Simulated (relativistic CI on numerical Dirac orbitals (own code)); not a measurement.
# Bk XXV (Bk²⁴⁺): levels and lines

Aim: the low levels of Bk²⁴⁺, their labels and the strongest lines; further runs change one setting each.

The numbers are computed with relativistic CI on numerical Dirac orbitals (own code) version 4 (Dirac-Coulomb-Breit CI, KLI orbitals optimised for each configuration, model QED (radiative potential, 1s self-energy scaled to tabulated hydrogen-like ionisation energies)), except any that are marked as measured or tabulated.

**1. Starting point**

```
ion                       : Bk²⁴⁺ (Bk XXV)
nuclear charge            : 97
electrons                 : 73
isotope                   : A = 247
first configuration typed : [Xe] 4f14 5d5
```

Outer shells as boxes (Hund's rule):

first configuration typed
```
[Xe] core
4f [↑↓][↑↓][↑↓][↑↓][↑↓][↑↓][↑↓]
5d [↑ ][↑ ][↑ ][↑ ][↑ ]
```

**2. The main run**

Settings of the run:

```ini
atom Bk  Z=97  charge=24  electrons=73
nucleus A=247  rms_radius_fm=5.8153
hamiltonian dirac-coulomb  breit=on  qed=on  c_scale=1
orbitals kli  potential=per-configuration
slater_scale 1
correlation none
mixing on
configurations
  [Xe] 4f14 5d5
  [Xe] 4f14 5d4 5f
  [Kr] 4d10 4f14 5s2 5p5 5d6
  [Xe] 4f14 5d4 6s
  [Xe] 4f14 5d4 5g
  [Kr] 4d10 4f14 5s 5p6 5d6
  [Kr] 4d10 4f14 5s2 5p5 5d5 5f
  [Xe] 4f14 5d4 6p
  [Xe] 4f14 5d3 5f 6s
  [Kr] 4d10 4f14 5s2 5p5 5d5 5g
  [Xe] 4f14 5d3 6s 6p
  [Kr] 4d10 4f14 5s 5p6 5d5 5f
  [Xe] 4f14 5d4 6d
  [Xe] 4f14 5d4 7s
  [Xe] 4f14 5d3 6s2
  [Xe] 4f14 5d2 5f 6s2
  [Xe] 4f14 5d2 5g 6s2
  [Kr] 4d10 4f14 5s2 5p5 5d3 5f 6s2
  [Kr] 4d10 4f14 5p6 5d7
  [Kr] 4d10 4f14 5p5 5d8
  [Kr] 4d10 4f14 5p5 5d7 5f
end
```

Launch:

```console
$ python run_levels.py task.json out
```

task.json lists these runs, among others, and the program works through them in turn.

From the run's result record (rounded, not every field):

```text
{
  "status": "converged",
  "levels [i, E_cm, J2, conf, term, w_term, jj, w_jj, g, tau_s]": [
    [0, 0, 5, "5s2 5p6 5d5", "4P", 0.2619, "5d5/2", 0.9386, 1.326, "-"],
    [1, 89359.418, 5, "5s2 5p6 5d5", "6S", 0.3707, "5d3/2^3 5d5/2^2", 0.9011, 1.341, 3.927e-05],
    [2, 114613.94, 7, "5s2 5p6 5d5", "4G", 0.3405, "5d3/2^3 5d5/2^2", 0.9796, 1.167, 7.451e-05],
    [3, 118676.74, 3, "5s2 5p6 5d5", "4D", 0.4116, "5d3/2^3 5d5/2^2", 0.9745, 1.178, 3.143e-05],
    [4, 118782.03, 11, "5s2 5p6 5d5", "2H", 0.416, "5d3/2^3 5d5/2^2", 0.976, 1.112, "-"],
    [5, 128225.45, 9, "5s2 5p6 5d5", "4G", 0.3024, "5d3/2^3 5d5/2^2", 0.9557, 1.142, 0.01867],
    [6, 135638.96, 5, "5s2 5p6 5d5", "2D", 0.2915, "5d3/2^3 5d5/2^2", 0.9216, 1.137, 0.0006401],
    [7, 142064.54, 1, "5s2 5p6 5d5", "4P", 0.4216, "5d3/2^3 5d5/2^2", 0.897, 1.777, 0.002643],
    [8, 145013.27, 7, "5s2 5p6 5d5", "2F", 0.3925, "5d3/2^3 5d5/2^2", 0.9646, 1.079, 0.001247],
    [9, 181336.69, 3, "5s2 5p6 5d5", "2D", 0.5801, "5d3/2^3 5d5/2^2", 0.8684, 0.7858, 0.0001916],
    [10, 204470.45, 5, "5s2 5p6 5d5", "6S", 0.306, "5d3/2^2 5d5/2^3", 0.8861, 1.296, 1.644e-05],
    [11, 220566.79, 7, "5s2 5p6 5d5", "4D", 0.5181, "5d3/2^2 5d5/2^3", 0.9781, 1.218, 3.083e-05],
    [12, 222673.81, 11, "5s2 5p6 5d5", "2I", 0.4993, "5d3/2^2 5d5/2^3", 0.9785, 1.092, 4.556e-05],
    [13, 226917.56, 9, "5s2 5p6 5d5", "4G", 0.5922, "5d3/2^2 5d5/2^3", 0.9548, 1.148, 4.592e-05],
    [14, 234597.37, 1, "5s2 5p6 5d5", "4D", 0.757, "5d3/2^2 5d5/2^3", 0.9639, 0.5079, 2.462e-05],
    [15, 234707.76, 13, "5s2 5p6 5d5", "2I", 0.9887, "5d3/2^2 5d5/2^3", 0.9887, 1.075, 0.0002191],
    [16, 241600.58, 5, "5s2 5p6 5d5", "2F", 0.4223, "5d3/2^2 5d5/2^3", 0.9593, 1.017, 2.998e-05],
    [17, 242168.54, 3, "5s2 5p6 5d5", "4P", 0.5296, "5d3/2^2 5d5/2^3", 0.9647, 1.182, 1.573e-05],
    [18, 255975.95, 9, "5s2 5p6 5d5", "2H", 0.5108, "5d3/2^2 5d5/2^3", 0.9891, 1.112, 2.293e-05],
    [19, 257997.63, 7, "5s2 5p6 5d5", "2G", 0.6024, "5d3/2^2 5d5/2^3", 0.9844, 0.991, 8.308e-05],
    [20, 263596.98, 5, "5s2 5p6 5d5", "4F", 0.6367, "5d3/2^2 5d5/2^3", 0.9715, 1.053, 2.313e-05],
    [21, 264168.46, 3, "5s2 5p6 5d5", "2D", 0.8513, "5d3/2^2 5d5/2^3", 0.8706, 0.8587, 5.624e-05],
    [22, 277421.42, 1, "5s2 5p6 5d5", "4P", 0.429, "5d3/2^2 5d5/2^3", 0.8308, 1.796, 2.888e-05],
    [23, 278599.81, 7, "5s2 5p6 5d5", "2G", 0.4545, "5d3/2^2 5d5/2^3", 0.9492, 1.042, 4.052e-05],
    [24, 294343.36, 9, "5s2 5p6 5d5", "2G", 0.7659, "5d3/2^2 5d5/2^3", 0.9583, 1.105, 7.349e-05],
    "... 375 more rows left out ..."
  ],
  "lines, the strongest and those to the lowest levels [upper, lower, type, S_au, A_per_s, branching]": [
    [1, 0, "M1", 7.938, 2.546e+04, 0.9998],
    [2, 0, "M1", 2.608, 1.324e+04, 0.9865],
    [3, 0, "M1", 2.823, 3.182e+04, 1],
    [9, 0, "M1", 0.09648, 3879, 0.7435],
    [10, 1, "M1", 8.089, 5.546e+04, 0.9118],
    [10, 2, "M1", 1.281, 4180, 0.06871],
    [11, 1, "M1", 1.018, 7754, 0.2391],
    [11, 2, "M1", 2.91, 1.167e+04, 0.3599],
    [13, 2, "M1", 3.001, 1.146e+04, 0.5264],
    [16, 2, "M1", 1.178, 1.084e+04, 0.3251],
    [17, 1, "M1", 0.8246, 1.984e+04, 0.3121],
    [18, 2, "M1", 0.928, 7071, 0.1622],
    [20, 2, "M1", 1.073, 1.595e+04, 0.3688],
    [26, 1, "M1", 0.07121, 4545, 0.1083],
    [26, 2, "M1", 0.08336, 3824, 0.09111],
    [299, 0, "E1", 2.318, 2.39e+12, 0.9755],
    [300, 0, "E1", 1.776, 1.374e+12, 0.9149],
    [382, 1, "E1", 1.929, 1.933e+12, 0.7805]
  ],
  "n_levels_all": 10734,
  "total_energy [Ha]": -31894.506783,
  "configurations [conf, odd, states, E_av_cm, breit_Ha, qed_Ha, corr_Ha]": [
    ["5s2 5p6 5d5", 0, 252, 280068, 45.61, 32.52, "-"],
    ["5s2 5p6 5d4 5f", 1, 2940, 1.49375e+06, 45.59, 32.52, "-"],
    ["5s2 5p5 5d6", 1, 1260, 1.56879e+06, 45.58, 32.52, "-"],
    ["5s2 5p6 5d4 6s", 0, 420, 1.48054e+06, 45.61, 32.54, "-"],
    ["5s2 5p6 5d4 5g", 0, 3780, 2.5685e+06, 45.59, 32.52, "-"],
    ["5s 5p6 5d6", 0, 420, 2.7051e+06, 45.58, 32.49, "-"],
    ["5s2 5p5 5d5 5f", 0, 21168, 2.77167e+06, 45.56, 32.52, "-"],
    ["5s2 5p6 5d4 6p", 1, 1260, 1.93702e+06, 45.61, 32.53, "-"],
    ["5s2 5p6 5d3 5f 6s", 1, 3360, 2.70547e+06, 45.59, 32.54, "-"],
    ["5s2 5p5 5d5 5g", 1, 27216, 3.85013e+06, 45.56, 32.52, "-"],
    ["5s2 5p6 5d3 6s 6p", 1, 1440, 3.15063e+06, 45.61, 32.54, "-"],
    ["5s 5p6 5d5 5f", 1, 7056, 3.91231e+06, 45.57, 32.49, "-"],
    ["5s2 5p6 5d4 6d", 0, 2100, 2.4825e+06, 45.6, 32.52, "-"],
    ["5s2 5p6 5d4 7s", 0, 420, 2.97131e+06, 45.6, 32.53, "-"],
    "... 7 more rows left out ..."
  ],
  "radial 5s2 5p6 5d5 [Ha, bohr]": {"<r^-3>(5d)": 115.13, "<r^1>(5d)": 0.70336, "<r^2>(5d)": 0.55567, "<r^4>(5d)": 0.43131, "F2(5d,5d)": 0.67779, "F4(5d,5d)": 0.46871, "zeta(5d)": 0.21803},
  "radial 5s2 5p6 5d4 5f [Ha, bohr]": {"<r^-3>(5d)": 115.41, "<r^1>(5d)": 0.70288, "<r^2>(5d)": 0.55499, "<r^4>(5d)": 0.43047, "F2(5d,5d)": 0.67804, "F4(5d,5d)": 0.46885, "zeta(5d)": 0.21896, "<r^-3>(5f)": 21.729, "<r^1>(5f)": 0.77883, "<r^2>(5f)": 0.68712, "<r^4>(5f)": 0.68158, "<r^6>(5f)": 0.89081, "F2(5d,5f)": 0.62789, "F4(5d,5f)": 0.42826, "G1(5d,5f)": 0.77802, "G3(5d,5f)": 0.49849, "G5(5d,5f)": 0.36397, "zeta(5f)": 0.033242},
  "ionisation_energy [eV]": 651.881
}
```

Wall time 31 s (1 thread of Arm Neoverse N1, shared host).

Lowest levels:

| level | energy (cm⁻¹) | LS purity (%) | jj purity (%) | radiative lifetime (s) |
| --- | --- | --- | --- | --- |
| 5d5 [5d5/2] J=5/2 | 0.0 | 26 | 94 | - |
| 5d5 [5d3/2^3 5d5/2^2] J=5/2 | 89359 | 37 | 90 | 3.9e-05 |
| 5d5 [5d3/2^3 5d5/2^2] J=7/2 | 114614 | 34 | 98 | 7.5e-05 |
| 5d5 [5d3/2^3 5d5/2^2] J=3/2 | 118677 | 41 | 97 | 3.1e-05 |
| 5d5 [5d3/2^3 5d5/2^2] J=11/2 | 118782 | 42 | 98 | - |
| 5d5 [5d3/2^3 5d5/2^2] J=9/2 | 128225 | 30 | 96 | 0.019 |
| 5d5 [5d3/2^3 5d5/2^2] J=5/2 (ii) | 135639 | 29 | 92 | 0.00064 |
| 5d5 [5d3/2^3 5d5/2^2] J=1/2 | 142065 | 42 | 90 | 0.0026 |
| 5d5 [5d3/2^3 5d5/2^2] J=7/2 (ii) | 145013 | 39 | 96 | 0.0012 |
| 5d5 [5d3/2^3 5d5/2^2] J=3/2 (ii) | 181337 | 58 | 87 | 0.00019 |
| 5d5 [5d3/2^2 5d5/2^3] J=5/2 | 204470 | 31 | 89 | 1.6e-05 |
| 5d5 [5d3/2^2 5d5/2^3] J=7/2 | 220567 | 52 | 98 | 3.1e-05 |
| 5d5 [5d3/2^2 5d5/2^3] J=11/2 | 222674 | 50 | 98 | 4.6e-05 |
| 5d5 [5d3/2^2 5d5/2^3] J=9/2 | 226918 | 59 | 95 | 4.6e-05 |

Where the configurations lie:

| configuration | levels among the lowest 60 | parity | lowest (eV) | highest (eV) |
| --- | --- | --- | --- | --- |
| 5d5 | 37 | even | 0.00 | 61.72 |
| 5p5 5d6 | 20 | odd | 127.63 | 145.51 |
| 5d4 5f | 2 | odd | 140.88 | 145.61 |
| 5d4 6s | 1 | even | 145.24 | 145.24 |

Strongest E1 lines among the lowest 400 of 10734 levels, by gA:

| upper | lower | wavelength (nm) | A (1/s) |
| --- | --- | --- | --- |
| 5d4 5f [5d3/2^3 5d5/2 5f5/2] J=5/2° (iv) | 5d5 [5d5/2] J=5/2 | 6.892 | 2.39e+12 |
| 5d4 5f 6P°5/2 + 4P° | 5d5 [5d3/2^3 5d5/2^2] J=5/2 | 6.958 | 1.93e+12 |
| 5d4 5f 2F°7/2 + 2G° (ii) | 5d5 [5d5/2] J=5/2 | 6.892 | 1.37e+12 |
| 5d4 5f [5d3/2^3 5d5/2 5f5/2] J=3/2° (iv) | 5d5 [5d5/2] J=5/2 | 6.947 | 2.68e+12 |
| 5d4 5f 4G°5/2 + 2D° (viii) | 5d5 [5d5/2] J=5/2 | 6.899 | 1.22e+12 |
| 5d4 5f 4G°7/2 + 4F° (vi) | 5d5 [5d5/2] J=5/2 | 6.914 | 8.11e+11 |
| 5d4 5f [5d3/2^2 5d5/2^2 5f7/2] J=7/2° (viii) | 5d5 [5d5/2] J=5/2 | 6.905 | 7.49e+11 |
| 5d4 5f [5d3/2^2 5d5/2^2 5f7/2] J=11/2° (ix) | 5d5 2I13/2 | 8.032 | 4.66e+11 |
| 5d4 5f 2F°5/2 + 4D° (xii) | 5d5 [5d3/2^3 5d5/2^2] J=5/2 | 6.940 | 7.35e+11 |
| 5d4 5f [5d3/2^2 5d5/2^2 5f7/2] J=9/2° (xii) | 5d5 [5d3/2^2 5d5/2^3] J=11/2 | 7.916 | 3.25e+11 |

(Part 1 of 2 ends here.)
